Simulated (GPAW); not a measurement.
The system is Cr3GaN.

```
CELL_PARAMETERS angstrom
3.82920 0.00000 0.00000
0.00000 3.82920 0.00000
0.00000 0.00000 3.82920
ATOMIC_POSITIONS crystal
Ga 0.00000 0.00000 0.00000
Cr 0.50000 0.50000 0.00000
Cr 0.00000 0.50000 0.50000
Cr 0.50000 0.00000 0.50000
N 0.50000 0.50000 0.50000
```

The cell comes from a database or a generator and needn't be the stable form of this composition.

- Program: GPAW 26.7.0
- Task: relaxation of cell and atoms
- Functional: PBEsol
- Potentials or basis: PAW data sets generated in the run's folder for this functional
- Cutoff: 800 eV
- Basis: pw
- k mesh: 6 × 6 × 6
- Occupations: fermi-dirac, width 0.05 eV
- Spin: collinear spin, ferromagnetic start
- Starting moments: [0.0, 3.0, 3.0, 3.0, 0.0] μB

At the start: pressure -6.6 GPa; volume 11.23 Å³/atom.

Problem. How do energy, volume and symmetry change on relaxing?

Solution. Over 3 steps the energy falls by 5.1 meV/atom and the volume is 10.92 Å³/atom (-2.7 %); space group Pm-3m (No. 221, to 0.05 Å); moment 0.27 μB per cell.

The path:
| step | energy change (eV) | largest force (eV/Å) | pressure (GPa) | volume (Å³) |
| --- | --- | --- | --- | --- |
| 1 | 0.0000 | 0.0000 | -6.58 | 56.15 |
| 2 | -0.0076 | 0.0000 | -5.66 | 55.93 |
| 3 | -0.0257 | 0.0000 | 0.22 | 54.61 |

Final structure:
```
CELL_PARAMETERS angstrom
3.79405 0.00000 0.00000
0.00000 3.79405 0.00000
0.00000 0.00000 3.79405
ATOMIC_POSITIONS crystal
Ga 0.00000 0.00000 0.00000
Cr 0.50000 0.50000 0.00000
Cr 0.00000 0.50000 0.50000
Cr 0.50000 0.00000 0.50000
N 0.50000 0.50000 0.50000
```

Timing: the PBEsol cell relaxation behind this (5 atoms in its input) took 4.3 min on one thread of Arm Neoverse V2. The host was shared, so the time is rough.
